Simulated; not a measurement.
# CdTe: response to strain

Aim: deform CdTe (zz strain of -2 %) and compute stress, forces and field gradients with LAPW, PAW and all-electron datasets made for the crystal.

Program: an electronic-structure code. Level of theory: DFT PBE, scalar-relativistic. These are calculated values, not measurements.

## 1. The starting structure

The structure is orthorhombic, space group Cmcm (No. 63). Conventional cell: a = 6.131 Å, b = 6.189 Å, c = 6.091 Å, α = 90.00°, β = 90.00°, γ = 90.00°. Cd (site symmetry m2m) has 6 Te at 3.03 to 3.16 Å as nearest neighbours. Te (site symmetry m2m) is surrounded by 6 Cd at 3.03 to 3.16 Å.

Coordinates:

```cif
data_structure
_symmetry_space_group_name_H-M 'Cmcm'
_symmetry_Int_Tables_number 63
_cell_length_a 6.1306
_cell_length_b 6.1892
_cell_length_c 6.0907
_cell_angle_alpha 90.000
_cell_angle_beta 90.000
_cell_angle_gamma 90.000
_cell_volume 231.10
loop_
_atom_site_label
_atom_site_type_symbol
_atom_site_symmetry_multiplicity
_atom_site_Wyckoff_symbol
_atom_site_fract_x
_atom_site_fract_y
_atom_site_fract_z
_atom_site_occupancy
Cd1 Cd 4 c 0.50000 0.22297 0.75000 1
Te1 Te 4 c 0.50000 0.73386 0.75000 1
```

The file gives the conventional cell by its symmetry; the runs use the cell typed in the input.

Atoms are numbered in the order of the input: Cd1, Cd2, Te3, Te4.

## 2. After the deformation

Space group Cmcm before, Cmcm after.

## 3. All-electron LAPW

Input file input.yaml:

```yaml
crystal:
  lattice:
    - [3.065291, -3.094609, 0.0]
    - [3.065291, 3.094609, 0.0]
    - [0.0, 0.0, 5.96883896]
  atoms:
    - { symbol: Cd, position: [0.27703, 0.72297, 0.75] }
    - { symbol: Cd, position: [0.72297, 0.27703, 0.25] }
    - { symbol: Te, position: [0.766137, 0.233863, 0.75] }
    - { symbol: Te, position: [0.233863, 0.766137, 0.25] }
kpoints:
  mp_grid: { grid: [9, 9, 6] }
  band_path:
    path:
      - [0.0, 0.0, 0.0]
      - [-0.5, 0.5, 0.0]
      - [-0.4952854913, 0.5047145087, 0.0]
      - [0.4952854913, 0.4952854913, 0.0]
      - [0.0, 0.0, 0.0]
      - [0.0, 0.0, 0.5]
      - [0.4952854913, 0.4952854913, 0.5]
      - [-0.4952854913, 0.5047145087, 0.5]
      - [-0.5, 0.5, 0.5]
    npoints: 5
scf:
  occupations: { method: fermi_dirac, width: 0.05 }
hamiltonian:
  xc: pbe
  pseudopotentials: { kind: all_electron, lapw: { basis_error: 0.001 } }
output:
  forces: true
  stress: true
  eigenvalues: true
```

Launch:

```console
$ dft run input.yaml --threads 1 --pin off --max-ram 4096MiB --backend cpu --events-out ev --progress --plain --runs-dir out
```

Standard output (excerpt; [...] marks lines left out):

```text
LAPW: plane waves up to 7.498 Å⁻¹, error target 1.0e-3 eV per atom; small_component_spin mean_spin; Cd in spheres of 1.516 Å, 20 of its electrons in bands, Dirac shells []; Te in spheres of 1.480 Å, 24 of its electrons in bands, Dirac shells []
[...]
Pseudopotentials: kind: all_electron
Pseudopotential: Cd, LAPW, valence charge 20, Koelling and Harmon's equation, gaussian nucleus
Pseudopotential: Te, LAPW, valence charge 24, Koelling and Harmon's equation, gaussian nucleus
Functional definition: PBE
[...]
Crystal: 4 atoms, lattice volume = 113.239 Å³
Basis set: ecut = 214.21058368706142 eV, 807 PW (Γ), exchange–correlation at level 2
Bands: 53, of which v1, the nominal top of the filled ones, is band 44 counted from 1 (43 counted from 0)
Symmetry: 8 space group operations
Space group: Cmcm (ITA 63), of the structure as read, at distance tolerance 4.8e-5 Å
k-points: 100 of 486
[...]
SCF iter   1: F=—  HF=-674241.254073 eV  |F-HF|=—  |Δ(HF+E_count)|=         —  Δρ=2.12e-2  dr2=1.19e0  ethr=1.35e-3  ⟨swp⟩=2.1  Hψ=33541  notcnv=0
[...]
SCF iter   7: F=-674240.733291 eV  HF=-674240.733291 eV  |F-HF|=8.68e-8  |Δ(HF+E_count)|=   1.98e-6  Δρ=7.18e-6  dr2=3.08e-8  ethr=7.84e-10  ⟨swp⟩=3.0  Hψ=16255  notcnv=0
[...]
NSCF: frozen V_eff on 41 k-points
SCF converged after 7 iterations
Free energy (F): -674240.733291 eV
[...]
E sigma→0 (E₀):  -674240.724452 eV
Entropy (-TS):   -0.017678 eV (-4.420 meV/atom)
Fermi energy:    11.756716 eV
[...]
--- Forces (eV/Å), atoms counted from 1 ---
  atom   1  Cd    -0.00000000     0.02468209     0.00000000
  atom   2  Cd     0.00000000    -0.02468209    -0.00000000
  atom   3  Te     0.00000000     0.01366829     0.00000000
  atom   4  Te    -0.00000000    -0.01366829    -0.00000000
[...]
--- Stress (GPa, compression-positive) ---
        0.232685       0.000000      -0.000000
        0.000000       0.283834       0.000000
       -0.000000       0.000000       1.825698
  P = ⅓ Tr σ = 0.7807 GPa (7.807 kbar)
--- Band table (eV; the first three rows and the last of 100) ---
[...]
```

It took 68 s on 1 thread of Intel Xeon Platinum 8488C (Sapphire Rapids), shared host; peak memory 0.94 GiB.

Result: pressure 0.78 GPa; no gap; largest force 0.025 eV/Å.

## 4. Frozen-core PAW

Input file input.yaml:

```yaml
crystal:
  lattice:
    - [3.065291, -3.094609, 0.0]
    - [3.065291, 3.094609, 0.0]
    - [0.0, 0.0, 5.96883896]
  atoms:
    - { symbol: Cd, position: [0.27703, 0.72297, 0.75] }
    - { symbol: Cd, position: [0.72297, 0.27703, 0.25] }
    - { symbol: Te, position: [0.766137, 0.233863, 0.75] }
    - { symbol: Te, position: [0.233863, 0.766137, 0.25] }
kpoints:
  mp_grid: { grid: [9, 9, 6] }
scf:
  occupations: { method: fermi_dirac, width: 0.05 }
hamiltonian:
  xc: pbe
  pseudopotentials: { kind: paw }
output:
  forces: true
  stress: true
  eigenvalues: true
  efg: { contact_densities: true }
```

Launch:

```console
$ dft run input.yaml --threads 1 --pin off --max-ram 4096MiB --backend cpu --events-out ev --progress --plain --runs-dir out
```

Standard output (excerpt; [...] marks lines left out):

```text
Cd, Te: output.efg is read without spin–orbit coupling, which moves field gradients at and beside such atoms by some per cent and up to a factor of two; PAW files take it under magnetization.noncollinear and magnetization.spin_orbit
[...]
Pseudopotentials: kind: paw
Pseudopotential: Cd, paw, valence charge 20, recommended cutoff 420 eV (normal)
Pseudopotential: Te, paw, valence charge 16, recommended cutoff 420 eV (normal)
Functional definition: PBE
[...]
Crystal: 4 atoms, lattice volume = 113.239 Å³
Basis set: ecut = 420 eV, 2199 PW (Γ), exchange–correlation on 60×60×80 points (8 copies of the dense FFT grid, shifted against one another)
Bands: 44, of which v1, the nominal top of the filled ones, is band 36 counted from 1 (35 counted from 0)
Symmetry: 8 space group operations
Space group: Cmcm (ITA 63), of the structure as read, at distance tolerance 4.8e-5 Å
k-points: 100 of 486
[...]
--- Stress (GPa, compression-positive) ---
        0.221933       0.000000      -0.000000
        0.000000       0.272869       0.000000
       -0.000000       0.000000       1.816016
  P = ⅓ Tr σ = 0.7703 GPa (7.703 kbar)
--- PAW observables at the nuclei: V_zz in 10²¹ V/m², potentials from the cell's mean, atoms counted from 1 ---
  atom   1  Cd V_zz =    -1.573048   η = 0.2916   by run symmetry: allowed
            electrostatic potential = -7707.049601 V   contact ρ = 1035917.698255 e/Å³
  atom   2  Cd V_zz =    -1.573048   η = 0.2916   by run symmetry: allowed
            electrostatic potential = -7707.049601 V   contact ρ = 1035917.698255 e/Å³
  atom   3  Te V_zz =    +3.474051   η = 0.5624   by run symmetry: allowed
            electrostatic potential = -8649.225139 V   contact ρ = 1468736.341194 e/Å³
  atom   4  Te V_zz =    +3.474051   η = 0.5624   by run symmetry: allowed
            electrostatic potential = -8649.225139 V   contact ρ = 1468736.341194 e/Å³
--- Band table (eV; the first three rows and the last of 100) ---
[...]
```

Wall time 16 s (1 thread of Intel Xeon Platinum 8488C (Sapphire Rapids), shared host); peak memory 0.66 GiB.

Result: pressure 0.77 GPa; no gap; largest force 0.025 eV/Å; Vzz Cd1 -1.57 (η = 0.29), Te3 3.47 (η = 0.56) (10²¹ V/m²).

## 5. All-electron PAW on datasets made for the crystal

Edit input.yaml of step 4 so:

```diff
@@ -16,3 +16,3 @@
   xc: pbe
-  pseudopotentials: { kind: paw }
+  pseudopotentials: { kind: all_electron, datasets: crystal }
 output:
```

Launch:

```console
$ dft run input.yaml --threads 1 --pin off --max-ram 4096MiB --backend cpu --events-out ev --progress --plain --runs-dir out
```

Standard output (excerpt; [...] marks lines left out):

```text
[...]
Cd, Te: output.efg is read without spin–orbit coupling, which moves field gradients at and beside such atoms by some per cent and up to a factor of two; PAW files take it under magnetization.noncollinear and magnetization.spin_orbit
[...]
Pseudopotentials: kind: all_electron
Pseudopotential: Cd, paw, valence charge 12, recommended cutoff 240 eV (normal), Koelling and Harmon's equation, gaussian nucleus
Pseudopotential: Te, paw, valence charge 16, recommended cutoff 240 eV (normal), Koelling and Harmon's equation, gaussian nucleus
Functional definition: PBE
[...]
Crystal: 4 atoms, lattice volume = 113.239 Å³
Basis set: ecut = 240 eV, 975 PW (Γ), exchange–correlation on 48×48×64 points (8 copies of the dense FFT grid, shifted against one another)
Bands: 22, of which v1, the nominal top of the filled ones, is band 18 counted from 1 (17 counted from 0)
[...]
--- PAW observables at the nuclei: V_zz in 10²¹ V/m², potentials from the cell's mean, atoms counted from 1 ---
  atom   1  Cd V_zz =    -1.593702   η = 0.2911   by run symmetry: allowed
            electrostatic potential = -7706.980831 V   contact ρ = 1035898.172494 e/Å³
  atom   2  Cd V_zz =    -1.593702   η = 0.2911   by run symmetry: allowed
            electrostatic potential = -7706.980831 V   contact ρ = 1035898.172494 e/Å³
  atom   3  Te V_zz =    +3.420486   η = 0.5656   by run symmetry: allowed
            electrostatic potential = -8649.209533 V   contact ρ = 1468577.560178 e/Å³
  atom   4  Te V_zz =    +3.420486   η = 0.5656   by run symmetry: allowed
            electrostatic potential = -8649.209533 V   contact ρ = 1468577.560178 e/Å³
--- Band table (eV; the first three rows and the last of 100) ---
  k-point 0: bands = ["0.1599", "1.0300", "3.4574", "3.4619", "3.4841", "3.4940", "3.5031", "3.5240", "3.5317", "3.6260", "3.6280", "4.3348", "7.6749", "9.6187", "9.6522", "10.4176", "11.2318", "11.3276", "11.4351", "12.1449", "15.9615"]
[...]
```

Run time: 18 s. Hardware: 1 thread of Intel Xeon Platinum 8488C (Sapphire Rapids), shared host; peak memory 0.83 GiB.

In short: pressure 0.78 GPa; no gap; largest force 0.025 eV/Å; Vzz Cd1 -1.59 (η = 0.29), Te3 3.42 (η = 0.57) (10²¹ V/m²).

## 6. Side by side

Stress (GPa, compression positive):

```
          method    xx    yy    zz    yz    xz    xy
            LAPW  0.23  0.28  1.83  0.00  0.00  0.00
             PAW  0.22  0.27  1.82  0.00  0.00  0.00
crystal datasets  0.23  0.28  1.82  0.00  0.00  0.00
```

Forces (eV/Å):

```
atom  LAPW x  LAPW y  LAPW z  PAW x   PAW y  PAW z  crystal datasets x  crystal datasets y  crystal datasets z
 Cd1   0.000   0.025   0.000  0.000   0.025  0.000               0.000               0.025               0.000
 Cd2   0.000  -0.025   0.000  0.000  -0.025  0.000               0.000              -0.025               0.000
 Te3   0.000   0.014   0.000  0.000   0.014  0.000               0.000               0.014               0.000
 Te4   0.000  -0.014   0.000  0.000  -0.014  0.000               0.000              -0.014               0.000
```

| method | pressure (GPa) | largest force (eV/Å) | Vzz Cd1 (10²¹ V/m²) | Vzz Te3 (10²¹ V/m²) | SCF cycles, all passes |
| --- | --- | --- | --- | --- | --- |
| LAPW | 0.78 | 0.025 | – | – | 7 |
| PAW | 0.77 | 0.025 | -1.57 | 3.47 | 6 |
| crystal datasets | 0.78 | 0.025 | -1.59 | 3.42 | 9 |

## 7. What came out

| quantity | value |
| --- | --- |
| pressure | LAPW 0.78, PAW 0.77, crystal datasets 0.78 GPa |
| largest shear or deviatoric stress (LAPW) | 1.04 GPa |

What this shows: The largest part of the stress beyond the pressure is 1.04 GPa in size, in the zz component; the atoms are carried along and not relaxed. No run of the undeformed cell stands beside it, so the pressure holds what the given cell had before the change. PAW: stress within 0.01 GPa of LAPW, forces within 1 meV/Å. Crystal datasets: stress within 0.01 GPa of LAPW, forces within 1 meV/Å. Spin-orbit coupling is left out, though the cell holds Te; in elements this heavy it can shift bands and gaps by tenths of an eV.
